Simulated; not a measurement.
**BaSiGe: one candidate of a structure search**

The task: take a trial cell of BaSiGe to zero force and stress.

Program: an electronic-structure code. Level of theory: DFT PBE, scalar-relativistic, plane waves, PAW. These are calculated values, not measurements.

**1. The starting structure**

Symmetry: P-6m2, No. 187, hexagonal system. The conventional cell has a = 4.449 Å, b = 4.449 Å, c = 4.404 Å, α = 90.00°, β = 90.00°, γ = 120.00°. Ba (site symmetry -6m2) has 6 Si at 3.38 Å and 6 Ge at 3.38 Å as nearest neighbours. Si (site symmetry -6m2) is surrounded by 3 Ge at 2.57 Å and 6 Ba at 3.38 Å. Ge (site symmetry -6m2) has 3 Si at 2.57 Å as nearest neighbours.

As a file:

```xyz
3
Lattice="4.4486 0.0000 0.0000 -2.2243 3.8526 0.0000 0.0000 0.0000 4.4041" Properties=species:S:1:pos:R:3 pbc="T T T"
Ba    0.0000    0.0000    0.0000
Si    2.2243    1.2842    2.2021
Ge    0.0000    2.5684    2.2021
```

The cell is invented: species swapped into a database cell of HoZnSi (P-6m2, No. 187), with Ba on the Ho sites, Si on the Zn sites and Ge on the Si sites. The dimensions are guesses.

**2. Probe: one point on a coarse mesh**

Input file input.yaml:

```yaml
crystal:
  lattice:
    - [4.44856109, 0.0, 0.0]
    - [-2.22428055, 3.85256692, 0.0]
    - [0.0, 0.0, 4.40414652]
  atoms:
    - { symbol: Ba, position: [0.0, 0.0, 0.0] }
    - { symbol: Si, position: [0.66666667, 0.33333333, 0.5] }
    - { symbol: Ge, position: [0.33333333, 0.66666667, 0.5] }
basis:
  ecutwfc: 420
kpoints:
  mp_grid: { grid: [6, 6, 4] }
hamiltonian:
  xc: pbe
scf:
  occupations: { method: gaussian, width: 0.1 }
  lower_state_search: "off"
output:
  forces: true
  stress: true
  eigenvalues: true
```

On the command line:

```console
> dft run input.yaml --threads 1 --pin off --max-ram 2560MiB --backend cpu --events-out ev --progress --plain --runs-dir out
```

Log, shortened:

```text
[...]
SCF converged after 7 iterations
Free energy (F): -10881.296832 eV
[...]
E sigma→0 (E₀):  -10881.292155 eV
Entropy (-TS):   -0.009354 eV (-3.118 meV/atom)
Fermi energy:    9.458251 eV
[...]
--- Forces (eV/Å), atoms counted from 1 ---
  atom   1  Ba    -0.00000000     0.00000000     0.00000000
  atom   2  Si     0.00000000    -0.00000000     0.00000000
  atom   3  Ge     0.00000000     0.00000000     0.00000000
[...]
--- Stress (GPa, compression-positive) ---
        1.660671       0.000000       0.000000
        0.000000       1.660671       0.000000
        0.000000       0.000000       7.872204
  P = ⅓ Tr σ = 3.7312 GPa (37.312 kbar)
--- Band table (eV; the first three rows and the last of 21) ---
  k-point 0: bands = ["-17.7535", "-14.9196", "-14.9196", "-14.8539", "-14.8539", "-14.8426", "-3.1354", "-2.8896", "-2.8896", "-1.1849", "6.6947", "7.0396", "7.0396", "8.4325", "9.6431", "11.3949", "11.3949", "13.7293"]
[...]
```

Wall time 2.5 s (1 thread of Intel Xeon Platinum 8375C at 2.90GHz (Ice Lake), shared host); peak memory 0.46 GiB.

From the probe: pressure 3.7 GPa, largest force 0.00 eV/Å, gap on this mesh none (metal). The coarse relaxation is skipped.

(Part 1 of 3 ends here.)
